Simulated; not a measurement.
# SiGeHO (quartet): correlated methods under varied settings, part 2 of 2

Gaussian basis; the settings change from run to run. Earlier steps stand in the parts before.

### 7 BCCD/cc-pVDZ

in.yaml

```yaml
crystal:
  periodic: [false, false, false]
  atoms:
    - {symbol: O, position_ang: [0.093715, -1.138331, 0.921655]}
    - {symbol: Ge, position_ang: [-0.008184, 0.055836, -0.797363]}
    - {symbol: Si, position_ang: [-0.012828, 0.568824, 1.494196]}
    - {symbol: H, position_ang: [-0.540319, -1.804678, 1.199745]}
basis:
  gaussian: {orbitals: cc-pVDZ, fitting: {mean_field: def2-universal-jkfit}, point_charges: [{charge: 0.50, position_ang: [4.425, -0.585, 0.256]}]}
magnetization: {spin_polarized: false, initial_magnetization: 3}
hamiltonian: {xc: {name: r2SCAN}}
correlation: {method: bccd, electrons: outside_noble_gas}
accuracy: high
output: {forces: true}
```

Command:

```console
$ dft run in.yaml --threads 1 --pin off --events-out ev --progress --plain --max-ram 2393MiB
```

The log of the run:

```text
Functional definition: r2SCAN
  name "r2SCAN"
  cite "Furness, Kaplan, Ning, Perdew & Sun, J. Phys. Chem. Lett. 11, 8208 (2020) doi:10.1021/acs.jpclett.0c02405"
  cite "Furness, Kaplan, Ning, Perdew & Sun, J. Phys. Chem. Lett. 11, 9248 (2020) doi:10.1021/acs.jpclett.0c03077"
  parent r2scan
  parameter k0 = 0.174
  parameter k1 = 0.065
  parameter a1 = 4.9479
  exchange = r2scan_x(k0 = k0, k1 = k1, a1 = a1)
  correlation = r2scan_c
489 factors; integrals over basis functions are off by at most 1.9e-1 eV
mean field evaluation 1: about -66447.7444 eV, gradient 5.0e1 eV
mean field evaluation 2: about -66447.7482 eV, gradient 5.0e1 eV
mean field evaluation 4: about -66452.2217 eV, gradient 1.8e1 eV
mean field evaluation 8: about -66453.4953 eV, gradient 1.1e0 eV
mean field evaluation 16: about -66453.5023 eV, gradient 2.4e-3 eV
mean field evaluation 32: about -66452.7940 eV, gradient 5.7e0 eV
mean field evaluation 64: about -66447.4944 eV, gradient 4.1e1 eV
mean field -66453.50234579 eV, -2442.1211674062 hartree, gradient 8.6e-8 eV, S^2 3.750000; 5 other end points of the search recorded, 0 dependent functions left out
mean field evaluation 96: about -66385.9868 eV, gradient 3.7e0 eV
20 core orbitals not correlated: weight in the atoms' cores, before any rotation towards them, 0.997 or more for the frozen orbitals, at most 0.002 for the correlated occupied ones
reference -66385.25307297 eV, -2439.6130528910 hartree; 9, 6 occupied and 35, 38 virtual orbitals, 489 factors
second order -9.12323107 eV of doubles, -0.46513166 eV of singles
cycle   1  -9.49050663 eV  change    9.0e-2 eV  update   1.1e-1
cycle   2  -9.78949737 eV  change   -3.0e-1 eV  update   5.0e-2
cycle   3  -9.89946451 eV  change   -1.1e-1 eV  update   1.6e-2
cycle   4  -9.90786867 eV  change   -8.4e-3 eV  update   5.9e-3
cycle   5  -9.90892241 eV  change   -1.1e-3 eV  update   3.1e-3
cycle   6  -9.90916874 eV  change   -2.5e-4 eV  update   1.8e-3
cycle   7  -9.90876261 eV  change    4.1e-4 eV  update   1.0e-3
cycle   8  -9.90890347 eV  change   -1.4e-4 eV  update   4.6e-4
cycle   9  -9.90900857 eV  change   -1.1e-4 eV  update   2.4e-4
cycle  10  -9.90893958 eV  change    6.9e-5 eV  update   1.6e-4
cycle  11  -9.90899210 eV  change   -5.3e-5 eV  update   1.2e-4
cycle  12  -9.90896040 eV  change    3.2e-5 eV  update   7.9e-5
cycle  13  -9.90898791 eV  change   -2.8e-5 eV  update   4.8e-5
cycle  14  -9.90900139 eV  change   -1.3e-5 eV  update   2.5e-5
cycle  15  -9.90899024 eV  change    1.1e-5 eV  update   1.3e-5
cycle  16  -9.90898906 eV  change    1.2e-6 eV  update   6.0e-6
cycle  17  -9.90898571 eV  change    3.4e-6 eV  update   2.9e-6
cycle  18  -9.90898545 eV  change    2.6e-7 eV  update   1.4e-6
cycle  19  -9.90898571 eV  change   -2.6e-7 eV  update   7.0e-7
cycle  20  -9.90898581 eV  change   -9.8e-8 eV  update   3.5e-7
cycle  21  -9.90898590 eV  change   -8.3e-8 eV  update   1.9e-7
cycle  22  -9.90898591 eV  change   -1.9e-8 eV  update   1.1e-7
cycle  23  -9.90898593 eV  change   -1.2e-8 eV  update   6.8e-8
cycle  24  -9.90898592 eV  change    8.2e-9 eV  update   4.7e-8
cycle  25  -9.90898593 eV  change   -1.3e-8 eV  update   3.4e-8
cycle  26  -9.90898587 eV  change    6.2e-8 eV  update   1.0e-7
cycle  27  -9.90898591 eV  change   -4.1e-8 eV  update   3.2e-8
cycle  28  -9.90898591 eV  change    3.5e-9 eV  update   1.3e-8
cycle  29  -9.90898591 eV  change   -1.7e-9 eV  update   7.7e-9
cycle  30  -9.90898591 eV  change  -3.7e-10 eV  update   5.0e-9
cycle  31  -9.90898591 eV  change  -3.0e-14 eV  update   3.2e-9
cycle  32  -9.90898591 eV  change   3.6e-10 eV  update   1.9e-9
the calculation of the forces begins
Total energy: -66395.16205888 eV, -2439.9772014065 hartree
Atom 0 at     0.093715    -1.138331     0.921655 Å, force     0.676984    -0.488335    -0.135270 eV/Å
Atom 1 at    -0.008184     0.055836    -0.797363 Å, force    -0.071055    -0.583272    -2.676007 eV/Å
Atom 2 at    -0.012828     0.568824     1.494196 Å, force    -0.045566     1.259257     2.830976 eV/Å
Atom 3 at    -0.540319    -1.804678     1.199745 Å, force    -0.500416    -0.206459    -0.022367 eV/Å
Dipole moment:    -0.345874    -0.270842     0.031174 e Å
```

It took 99 s on 1 thread of Arm Neoverse V1, shared host; peak memory 0.4 GiB.

From the report: correlation -9.9090 eV; largest double amplitude 0.05.

### 8 All runs side by side

Where basis and cores are those of an earlier UCCSDT(Q)/cc-pVDZ run (-66395.6734 eV), and the records show the same count of frozen orbitals and kind of state, the miss against it is given; a blank cell means that this couldn't be shown. † marks a result that the program doubts.

```
                                                   level         correlated  functions  energy (eV)  from UCCSDT(Q) (meV)   time
                                     CCSDT on UHF/STO-3G  outside noble gas         33  -65626.8847                        6.5 s
                                 CCSD(T) on ROHF/cc-pVDZ  outside noble gas         64  -66395.6065                  66.9  3.7 s
                                    CCSD(T) on UHF/6-31G            valence         53  -66385.6195                         11 s
                        BCCD/cc-pVDZ (on B3LYP orbitals)  outside noble gas         64  -66395.0684                 605.0   12 s
          MRCISD+Q(7,7)/STO-3G (beside a point charge) †  outside noble gas         33  -65626.7894                        4.6 s
BCCD/cc-pVDZ (beside a point charge, on r2SCAN orbitals)  outside noble gas         64  -66395.1621                         99 s
```

### 9 Outcome

What follows sums up all 2 parts.

| quantity | value |
| --- | --- |
| runs | 6 |
| quickest | CCSD(T) on ROHF/cc-pVDZ, 3.7 s |
| slowest | BCCD/cc-pVDZ (beside a point charge, on r2SCAN orbitals), 99 s |

Total energies in different bases, with other cores or another treatment of relativity can't be set against each other. «valence» and «outside noble gas» are the program's key words; the logs give how many orbitals each freezes, and for Ga to Kr the 3d shell needn't follow the word's plain sense. BCCD/cc-pVDZ (beside a point charge, on r2SCAN orbitals) took 27 times as long as CCSD(T) on ROHF/cc-pVDZ; the jobs differ in more than the method. Among the correlated runs with a miss given, it spans +67 to +605 meV. Cores frozen from Kohn-Sham orbitals shift the total energy.
